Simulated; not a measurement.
# La2S3: field gradients as cell or settings change, part 2 of 4

More tests of how the quadrupolar parameters of La2S3 respond to changes of cell, atoms or settings. The cell is a structure deposited in the COD. Its positions were relaxed in an earlier run. Planned: a check of grid; a check of dr2_threshold with preconditioner; a check of grid with shift; z stretched by +4 %.

DFT, r2SCAN, plane-wave PAW, default files, scalar-relativistic, as far as a step names no other. Earlier steps stand in the parts before.

### 3 Settings changed: scf.convergence.dr2_threshold = 0.0001, scf.mixing.preconditioner = resta

Contents of input.yaml:

```yaml
crystal:
  lattice:
    - [7.66, 0.0, 0.0]
    - [0.0, 4.22, 0.0]
    - [0.0, 0.0, 15.95]
  atoms:
    - { symbol: La, position: [0.1476867214, 0.25, 0.204904798] }
    - { symbol: La, position: [0.3523132786, 0.75, 0.704904798] }
    - { symbol: La, position: [0.6476867214, 0.25, 0.295095202] }
    - { symbol: La, position: [0.8523132786, 0.75, 0.795095202] }
    - { symbol: La, position: [0.7639390264, 0.25, 0.5441042768] }
    - { symbol: La, position: [0.7360609736, 0.75, 0.0441042768] }
    - { symbol: La, position: [0.2639390264, 0.25, 0.9558957232] }
    - { symbol: La, position: [0.2360609736, 0.75, 0.4558957232] }
    - { symbol: S, position: [0.013816294, 0.25, 0.3907715069] }
    - { symbol: S, position: [0.486183706, 0.75, 0.8907715069] }
    - { symbol: S, position: [0.513816294, 0.25, 0.1092284931] }
    - { symbol: S, position: [0.986183706, 0.75, 0.6092284931] }
    - { symbol: S, position: [0.1463492569, 0.25, 0.7801531201] }
    - { symbol: S, position: [0.3536507431, 0.75, 0.2801531201] }
    - { symbol: S, position: [0.6463492569, 0.25, 0.7198468799] }
    - { symbol: S, position: [0.8536507431, 0.75, 0.2198468799] }
    - { symbol: S, position: [0.3708047823, 0.25, 0.5668171992] }
    - { symbol: S, position: [0.1291952176, 0.75, 0.0668171992] }
    - { symbol: S, position: [0.8708047824, 0.25, 0.9331828008] }
    - { symbol: S, position: [0.6291952176, 0.75, 0.4331828008] }
kpoints:
  mp_grid: { grid: [3, 5, 2] }
scf:
  occupations: { method: fermi_dirac, width: 0.02 }
  convergence: { dr2_threshold: 0.0001 }
  mixing: { preconditioner: resta }
hamiltonian:
  xc: r2scan
  pseudopotentials: { kind: paw }
output:
  forces: true
  stress: true
  populations: true
  efg:
    quadrupole_moments_barn: { La: 0.206, S: -0.0694 }
    contact_densities: true
```

On the command line:

```sh
dft run input.yaml --threads 4 --pin off --max-ram 8192MiB --backend cpu --events-out ev --progress --plain --runs-dir out
```

Log:

```text
Warning: scf.convergence.dr2_threshold = 1e-4 eV is looser than this run's default, which is 1e-7 eV or tighter. The error in the forces grows as the threshold's square root, so leave the key out unless less accurate forces are enough
Warning: output.stress: scf.convergence.dr2_threshold = 1e-4 eV is looser than the 2e-9 eV advised for a printed stress (1e-10 eV for each atom of the cell: 20). What an SCF threshold leaves in a stress goes as its square root, and in the free energy as the threshold itself, and one threshold admits the most on a small cell: of the crystals measured, under no hybrid functional and no lock of the moments, on runs that ended without the residual-converged pass, on stresses that held no estimate of that error, the worst erred by over 100 MPa in a component at 1e-7 eV an atom and by under 5 at 1e-10. Set scf.convergence.dr2_threshold to 2e-9 eV or tighter. The threshold is an SCF's pass mark: one that does not reach it within its budget of iterations ends unconverged, or closes short of it on a stop that the run arms, and scf.convergence.dr2_threshold's page says what that costs each kind of run
Warning: RAYON_NUM_THREADS=4 ignored (pool sized by the plan → 4); use --threads N
La: projections on atomic orbitals take those of the free atom [Kr 4d10] 4f0 5s2 5p6 5d1 6s2, of charge +0.00 (hamiltonian.pseudopotentials.projection_atoms); the dataset's partial waves leave at most 1.9e-5 of an orbital's norm unspanned inside its sphere
La: output.efg is read without spin–orbit coupling, which moves field gradients at and beside such atoms by some per cent and up to a factor of two; PAW files take it under magnetization.noncollinear and magnetization.spin_orbit
Engine: dft, x86_64-unknown-linux-gnu
Pseudopotentials: kind: paw
Pseudopotential: La, paw, valence charge 11, recommended cutoff 500 eV (meta_gga), La.paw
Pseudopotential: S, paw, valence charge 6, recommended cutoff 500 eV (meta_gga), S.paw
Functional definition: r2SCAN
  parameter k0 = 0.174
  parameter k1 = 0.065
  parameter a1 = 4.9479
  exchange = r2scan_x(k0 = k0, k1 = k1, a1 = a1)
  correlation = r2scan_c
Crystal: 20 atoms, lattice volume = 515.587 Å³
Basis set: ecut = 500 eV, 13059 PW (Γ), exchange–correlation on 240×128×480 points (64 copies of the dense FFT grid, shifted against one another)
Bands: 100, of which v1, the nominal top of the filled ones, is band 80 counted from 1 (79 counted from 0)
Symmetry: 8 space group operations
Space group: Pnma (ITA 62), of the structure as read, at distance tolerance 8.0e-5 Å
k-points: 12 of 30
Non-local potential: La, projectors of the file, l = 0: 3, l = 1: 2, l = 2: 2, l = 3: 3
Non-local potential: S, projectors of the file, l = 0: 2, l = 1: 2, l = 2: 2
PAW form: soft (Blöchl's): semilocal exchange-correlation on the pseudo side does not see the compensation charge
PAW frozen core: La, regenerated for the run's functional (the file was generated under x = pbe(κ = 0.804, μ = 0.2195149727645171), c = pbe(β = 0.06672455060314922))
PAW frozen core: S, regenerated for the run's functional (the file was generated under x = pbe(κ = 0.804, μ = 0.2195149727645171), c = pbe(β = 0.06672455060314922))
PAW one-centre angular grid: La, 974 points (default); XC on 160 Gauss nodes
PAW one-centre angular grid: S, 302 points (default); XC on 160 Gauss nodes
Initial density: superposition of atomic densities (neutral atoms: chi_scale 0, normalization atom), corrected by the library's trained network
Initial wavefunctions: pseudopotential atomic-orbital guess
Functional: x = r2scan, c = r2scan; τ floored in thin density (d = 2e-4 eV/Å³)
SCF iter   1: F=—  HF=-61037.226979 eV  |F-HF|=—  |Δ(HF+E_count)|=         —  Δρ=8.45e-3  dr2=5.83e-1  dr2_τ=9.23e-2  ethr=1.77e-3  ⟨swp⟩=8.5  Hψ=5796  notcnv=0  defer=34
preconditioner: resta → Resta (q_TF=auto, 2.245 Å⁻¹)  ε∞=3.9, the Penn estimate 3.8997302067830817  [insulator: Δε(μ)=1.512 eV  Ē_g=11.524 eV  σ=0.020 eV  W_gap=1.00  ℏωp=19.6 eV]
SCF iter   2: F=—  HF=-61037.493238 eV  |F-HF|=—  |Δ(HF+E_count)|=   2.66e-1  Δρ=3.84e-3  dr2=8.69e-2  dr2_τ=5.23e-3  ethr=3.64e-4  ⟨swp⟩=4.8  Hψ=2502  notcnv=0  defer=179
SCF iter   3: F=—  HF=-61037.485026 eV  |F-HF|=—  |Δ(HF+E_count)|=   8.21e-3  Δρ=1.11e-3  dr2=4.37e-3  dr2_τ=1.74e-4  ethr=5.43e-5  ⟨swp⟩=5.4  Hψ=2381  notcnv=0  defer=179
SCF iter   4: F=—  HF=-61037.486698 eV  |F-HF|=—  |Δ(HF+E_count)|=   1.67e-3  Δρ=2.53e-4  dr2=5.72e-4  dr2_τ=1.73e-5  ethr=2.73e-6  ⟨swp⟩=3.2  Hψ=2254  notcnv=0  defer=179
iter 5 did not close the SCF: its close was put off for the readings that it lacked (scf_convergence_deferred on its scf_iter line)
SCF iter   5: F=-61037.486663 eV  HF=-61037.486668 eV  |F-HF|=4.25e-6  |Δ(HF+E_count)|=   3.06e-5  Δρ=8.52e-5  dr2=5.84e-5  dr2_τ=9.24e-7  ethr=3.58e-7  ⟨swp⟩=2.0  Hψ=1494  notcnv=0  defer=179
SCF iter   6: F=-61037.486678 eV  HF=-61037.486682 eV  |F-HF|=3.88e-6  |Δ(HF+E_count)|=   1.41e-5  Δρ=2.60e-5  dr2=6.33e-6  dr2_τ=3.04e-7  ethr=3.65e-8  ⟨swp⟩=18.5  Hψ=8157  notcnv=0
SCF 1 converged in 6 iterations: F = -61037.486678 eV  dr2 = 6.33e-6
SCF converged after 6 iterations
Free energy (F): -61037.486678 eV
Harris-Foulkes:  -61037.486682 eV  (|F-HF|=3.88e-6)
Internal energy: -61037.486678 eV  (E = F + TS)
E sigma→0 (E₀):  -61037.486678 eV
Fermi energy:    8.659765 eV
--- Per-component energies (eV) ---
  E_band       = -418.225204
  E_kinetic    = 2807.441621
  E_local      = -3891.684830  (includes V_loc(G=0)·N_el)
  E_nonlocal   = 1094.751859
  E_hartree    = 1224.204500
  E_xc         = -2165.650025
  E_vxc        = -2423.367917  (∫ρ·V_xc dr)
  E_paw        = -50819.679673  (= ΣΔE_a)
  E_vpaw       = -570.395656  (= ΣTr[D̂ρ^β])
  E_aug_tail   = 0.000012  (compensation charges beyond the density's cutoff)
  E_vtau       = 116.605129  (kinetic-family band-sum trace: ∫τ·v_τ [+ j·A + Jᵃ·Aᵃ] dr)
  E_ewald      = -9286.101041
  E_core_change = -0.769102  (= ΣΔE_core)
  E_smearing   = -0.000000  (= −TS)
  E_closure    = 0.000000  (closes the sum)
  Σ components = -61037.486678   (vs F -61037.486678, Δ=0.00e0)
--- Forces (eV/Å), atoms counted from 1 ---
  atom   1  La     0.00148839     0.00000000    -0.00339297
  atom   2  La    -0.00148839    -0.00000000    -0.00339297
  atom   3  La     0.00148839     0.00000000     0.00339297
  atom   4  La    -0.00148839    -0.00000000     0.00339297
  atom   5  La     0.00088036     0.00000000     0.00064971
  atom   6  La    -0.00088036     0.00000000     0.00064971
  atom   7  La     0.00088036     0.00000000    -0.00064971
  atom   8  La    -0.00088036     0.00000000    -0.00064971
  atom   9  S     -0.00164262     0.00000000    -0.00274562
  atom  10  S      0.00164262    -0.00000000    -0.00274562
  atom  11  S     -0.00164262     0.00000000     0.00274562
  atom  12  S      0.00164262    -0.00000000     0.00274562
  atom  13  S      0.00027783    -0.00000000     0.00004791
  atom  14  S     -0.00027783    -0.00000000     0.00004791
  atom  15  S      0.00027783    -0.00000000    -0.00004791
  atom  16  S     -0.00027783    -0.00000000    -0.00004791
  atom  17  S      0.00088221     0.00000000     0.00430812
  atom  18  S     -0.00088221    -0.00000000     0.00430812
  atom  19  S      0.00088221     0.00000000    -0.00430812
  atom  20  S     -0.00088221    -0.00000000    -0.00430812
  max |Σ_I F_I| component: 2.17e-18 eV/Å
--- Stress (GPa, compression-positive) ---
       -1.200565       0.000000       0.000000
        0.000000      -2.145469       0.000000
        0.000000       0.000000      -1.079323
  P = ⅓ Tr σ = -1.4751 GPa (-14.751 kbar)
--- PAW observables at the nuclei: V_zz in 10²¹ V/m², potentials from the cell's mean, atoms counted from 1 ---
  atom   1  La V_zz =    -7.587374   η = 0.4810   by run symmetry: allowed   C_q = -37.7932 MHz
            electrostatic potential = -9872.165053 V   contact ρ = 2245794.206276 e/Å³
  atom   2  La V_zz =    -7.587374   η = 0.4810   by run symmetry: allowed   C_q = -37.7932 MHz
            electrostatic potential = -9872.165053 V   contact ρ = 2245794.206276 e/Å³
  atom   3  La V_zz =    -7.587374   η = 0.4810   by run symmetry: allowed   C_q = -37.7932 MHz
            electrostatic potential = -9872.165053 V   contact ρ = 2245794.206276 e/Å³
  atom   4  La V_zz =    -7.587374   η = 0.4810   by run symmetry: allowed   C_q = -37.7932 MHz
            electrostatic potential = -9872.165053 V   contact ρ = 2245794.206276 e/Å³
  atom   5  La V_zz =    -4.950021   η = 0.4283   by run symmetry: allowed   C_q = -24.6563 MHz
            electrostatic potential = -9872.723637 V   contact ρ = 2245798.577892 e/Å³
  atom   6  La V_zz =    -4.950021   η = 0.4283   by run symmetry: allowed   C_q = -24.6563 MHz
            electrostatic potential = -9872.723637 V   contact ρ = 2245798.577892 e/Å³
  atom   7  La V_zz =    -4.950021   η = 0.4283   by run symmetry: allowed   C_q = -24.6563 MHz
            electrostatic potential = -9872.723637 V   contact ρ = 2245798.577892 e/Å³
  atom   8  La V_zz =    -4.950021   η = 0.4283   by run symmetry: allowed   C_q = -24.6563 MHz
            electrostatic potential = -9872.723637 V   contact ρ = 2245798.577892 e/Å³
  atom   9  S  V_zz =    -3.730457   η = 0.2024   by run symmetry: allowed   C_q = +6.2600 MHz
            electrostatic potential = -1636.565784 V   contact ρ = 19736.104106 e/Å³
  atom  10  S  V_zz =    -3.730457   η = 0.2024   by run symmetry: allowed   C_q = +6.2600 MHz
            electrostatic potential = -1636.565784 V   contact ρ = 19736.104106 e/Å³
  atom  11  S  V_zz =    -3.730457   η = 0.2024   by run symmetry: allowed   C_q = +6.2600 MHz
            electrostatic potential = -1636.565784 V   contact ρ = 19736.104106 e/Å³
  atom  12  S  V_zz =    -3.730457   η = 0.2024   by run symmetry: allowed   C_q = +6.2600 MHz
            electrostatic potential = -1636.565784 V   contact ρ = 19736.104106 e/Å³
  atom  13  S  V_zz =    +3.381668   η = 0.7618   by run symmetry: allowed   C_q = -5.6747 MHz
            electrostatic potential = -1636.297582 V   contact ρ = 19736.091043 e/Å³
  atom  14  S  V_zz =    +3.381668   η = 0.7618   by run symmetry: allowed   C_q = -5.6747 MHz
            electrostatic potential = -1636.297582 V   contact ρ = 19736.091043 e/Å³
  atom  15  S  V_zz =    +3.381668   η = 0.7618   by run symmetry: allowed   C_q = -5.6747 MHz
            electrostatic potential = -1636.297582 V   contact ρ = 19736.091043 e/Å³
  atom  16  S  V_zz =    +3.381668   η = 0.7618   by run symmetry: allowed   C_q = -5.6747 MHz
            electrostatic potential = -1636.297582 V   contact ρ = 19736.091043 e/Å³
  atom  17  S  V_zz =    -2.321974   η = 0.9727   by run symmetry: allowed   C_q = +3.8965 MHz
            electrostatic potential = -1636.474635 V   contact ρ = 19736.176425 e/Å³
  atom  18  S  V_zz =    -2.321974   η = 0.9727   by run symmetry: allowed   C_q = +3.8965 MHz
            electrostatic potential = -1636.474635 V   contact ρ = 19736.176425 e/Å³
  atom  19  S  V_zz =    -2.321974   η = 0.9727   by run symmetry: allowed   C_q = +3.8965 MHz
            electrostatic potential = -1636.474635 V   contact ρ = 19736.176425 e/Å³
  atom  20  S  V_zz =    -2.321974   η = 0.9727   by run symmetry: allowed   C_q = +3.8965 MHz
            electrostatic potential = -1636.474635 V   contact ρ = 19736.176425 e/Å³
--- Band table (eV; the first three rows and the last of 12) ---
  k-point 0: bands = ["-24.9334", "-24.9329", "-24.9054", "-24.9054", "-24.5001", "-24.4996", "-24.4840", "-24.4839", "-8.7150", "-8.7138", "-8.4922", "-8.4401", "-8.3595", "-8.3231", "-8.1352", "-8.1271", "-8.1195", "-8.0776", "-8.0725", "-8.0565", "-8.0317", "-8.0036", "-8.0033", "-7.8991", "-7.8462", "-7.8310", "-7.7429", "-7.7428", "-7.7382", "-7.7321", "-7.6939", "-7.6930", "-4.3149", "-3.9150", "-3.7010", "-3.3794", "-3.3397", "-3.2364", "-3.2210", "-3.1534", "-3.0783", "-2.9317", "-2.8418", "-2.7751", "4.3326", "4.4327", "4.7761", "5.0336", "5.1021", "5.3358", "5.3530", "5.3939", "5.5831", "5.6022", "5.6601", "5.7603", "5.8816", "5.9593", "6.0604", "6.0887", "6.0987", "6.2187", "6.2442", "6.2696", "6.2884", "6.4886", "6.6184", "6.7150", "6.7594", "6.7664", "6.7983", "7.0018", "7.0772", "7.1781", "7.2260", "7.4567", "7.4569", "7.4572", "7.9228", "7.9593", "9.3539", "9.9910", "10.2965", "10.6914", "10.8477", "10.8885", "10.9669", "11.0121", "11.1205", "11.1636", "11.2199", "11.2318", "11.2362", "11.2708", "11.2724", "11.2742", "11.3307", "11.3502", "11.3795", "11.3856"]
  k-point 1: bands = ["-24.9332", "-24.9332", "-24.9054", "-24.9054", "-24.4999", "-24.4999", "-24.4839", "-24.4839", "-8.7130", "-8.7130", "-8.4399", "-8.4399", "-8.3958", "-8.3958", "-8.1142", "-8.1142", "-8.0833", "-8.0833", "-8.0751", "-8.0751", "-8.0034", "-8.0034", "-7.9324", "-7.9324", "-7.8676", "-7.8676", "-7.7406", "-7.7406", "-7.7369", "-7.7369", "-7.6934", "-7.6934", "-4.1671", "-4.1671", "-3.4909", "-3.4909", "-3.2850", "-3.2850", "-3.1884", "-3.1884", "-3.0161", "-3.0161", "-2.7958", "-2.7958", "4.3549", "4.3549", "4.9428", "4.9428", "5.3172", "5.3172", "5.3421", "5.3421", "5.4549", "5.4549", "5.7821", "5.7821", "5.9105", "5.9105", "6.0439", "6.0439", "6.0934", "6.0934", "6.3170", "6.3170", "6.4106", "6.4106", "6.5776", "6.5776", "6.7813", "6.7813", "6.8968", "6.8968", "7.1771", "7.1771", "7.4508", "7.4508", "7.5408", "7.5408", "7.7680", "7.7680", "9.6150", "9.6150", "10.6048", "10.6048", "10.7893", "10.7893", "10.9936", "10.9936", "11.2048", "11.2048", "11.2086", "11.2086", "11.2389", "11.2389", "11.2657", "11.2657", "11.3367", "11.3367", "11.3859", "11.3859"]
  k-point 2: bands = ["-24.9262", "-24.9258", "-24.8990", "-24.8990", "-24.4915", "-24.4912", "-24.4785", "-24.4784", "-8.6296", "-8.6244", "-8.4233", "-8.3914", "-8.3561", "-8.3210", "-8.3185", "-8.3174", "-8.1647", "-8.1523", "-8.1057", "-8.0850", "-8.0322", "-7.9993", "-7.9773", "-7.9159", "-7.9067", "-7.9014", "-7.8758", "-7.8345", "-7.8306", "-7.7947", "-7.7359", "-7.7345", "-3.9421", "-3.6388", "-3.6074", "-3.4034", "-3.2526", "-3.2420", "-3.2393", "-3.2314", "-3.1127", "-3.0345", "-2.9673", "-2.9542", "4.7361", "4.7616", "4.9090", "4.9724", "5.1618", "5.2166", "5.2685", "5.4182", "5.4457", "5.4758", "5.5189", "5.6378", "5.6830", "5.7312", "6.0864", "6.1343", "6.1938", "6.2865", "6.2940", "6.3036", "6.3339", "6.4265", "6.4284", "6.4471", "6.6633", "6.6834", "6.7667", "7.1029", "7.1367", "7.1440", "7.1619", "7.2514", "7.3432", "7.5177", "7.6650", "7.7502", "9.9014", "10.3827", "10.3858", "10.8969", "10.9198", "11.0075", "11.0283", "11.0445", "11.0559", "11.0886", "11.1286", "11.1557", "11.2506", "11.2518", "11.2601", "11.3062", "11.3267", "11.3410", "11.3531", "11.3559"]
  k-point 11: bands = ["-24.9080", "-24.9080", "-24.8951", "-24.8951", "-24.4750", "-24.4750", "-24.4721", "-24.4721", "-8.6055", "-8.6055", "-8.4874", "-8.4874", "-8.4249", "-8.4249", "-8.3356", "-8.3356", "-8.2534", "-8.2534", "-8.1674", "-8.1674", "-8.1351", "-8.1351", "-8.1022", "-8.1022", "-7.8529", "-7.8529", "-7.8219", "-7.8219", "-7.8001", "-7.8001", "-7.7615", "-7.7615", "-3.6904", "-3.6904", "-3.5252", "-3.5252", "-3.3400", "-3.3400", "-3.2577", "-3.2577", "-2.9728", "-2.9728", "-2.9130", "-2.9130", "4.6825", "4.6825", "4.8408", "4.8408", "5.0824", "5.0824", "5.2216", "5.2216", "5.3228", "5.3228", "5.5681", "5.5681", "5.6796", "5.6796", "5.9607", "5.9607", "6.1701", "6.1701", "6.2868", "6.2868", "6.4760", "6.4760", "6.6125", "6.6125", "6.7617", "6.7617", "6.8679", "6.8679", "7.0511", "7.0511", "7.1651", "7.1651", "7.3882", "7.3882", "7.6679", "7.6679", "10.5053", "10.5053", "10.7112", "10.7112", "11.0641", "11.0641", "11.1583", "11.1583", "11.2353", "11.2353", "11.2542", "11.2542", "11.2903", "11.2903", "11.3207", "11.3207", "11.3494", "11.3494", "11.3747", "11.3747"]
--- Löwdin populations: 20 sites ---
  site symbol       q [e]
     0     La     10.3217
     1     La     10.3217
     2     La     10.3217
     3     La     10.3217
     4     La     10.3626
     5     La     10.3626
     6     La     10.3626
     7     La     10.3626
     8      S      6.4372
     9      S      6.4372
    10      S      6.4372
    11      S      6.4372
    12      S      6.3720
    13      S      6.3720
    14      S      6.3720
    15      S      6.3720
    16      S      6.4112
    17      S      6.4112
    18      S      6.4112
    19      S      6.4112
  spilling = 0.002384 (of n_electrons = 160.000000)
```

It took 19 s on 4 threads of an x86-64 CPU, shared host; peak memory 3 GiB.

The run ends with gap on the mesh 1.39 eV, largest force 0.004 eV/Å, pressure -1.5 GPa.

What changed since step 1 (V_zz in 10²¹ V/m²):

```tsv
site	atoms	V_zz, r2SCAN relaxed	V_zz, new settings	η, r2SCAN relaxed	η, new settings
La1	1, 2, 3, …	-7.59	-7.59	0.48	0.48
La5	5, 6, 7, …	-4.95	-4.95	0.43	0.43
S9	9, 10, 11, …	-3.73	-3.73	0.20	0.20
S13	13, 14, 15, …	3.38	3.38	0.76	0.76
S17	17, 18, 19, …	-2.32	-2.32	0.97	0.97
```

The sizes of the gradients above 0.15 moved by less than 0.1 % at any site. The free energy stayed within 0.1 meV/atom. These settings are under the usual standard, though here the error is small.

[end of part 2 of 4]
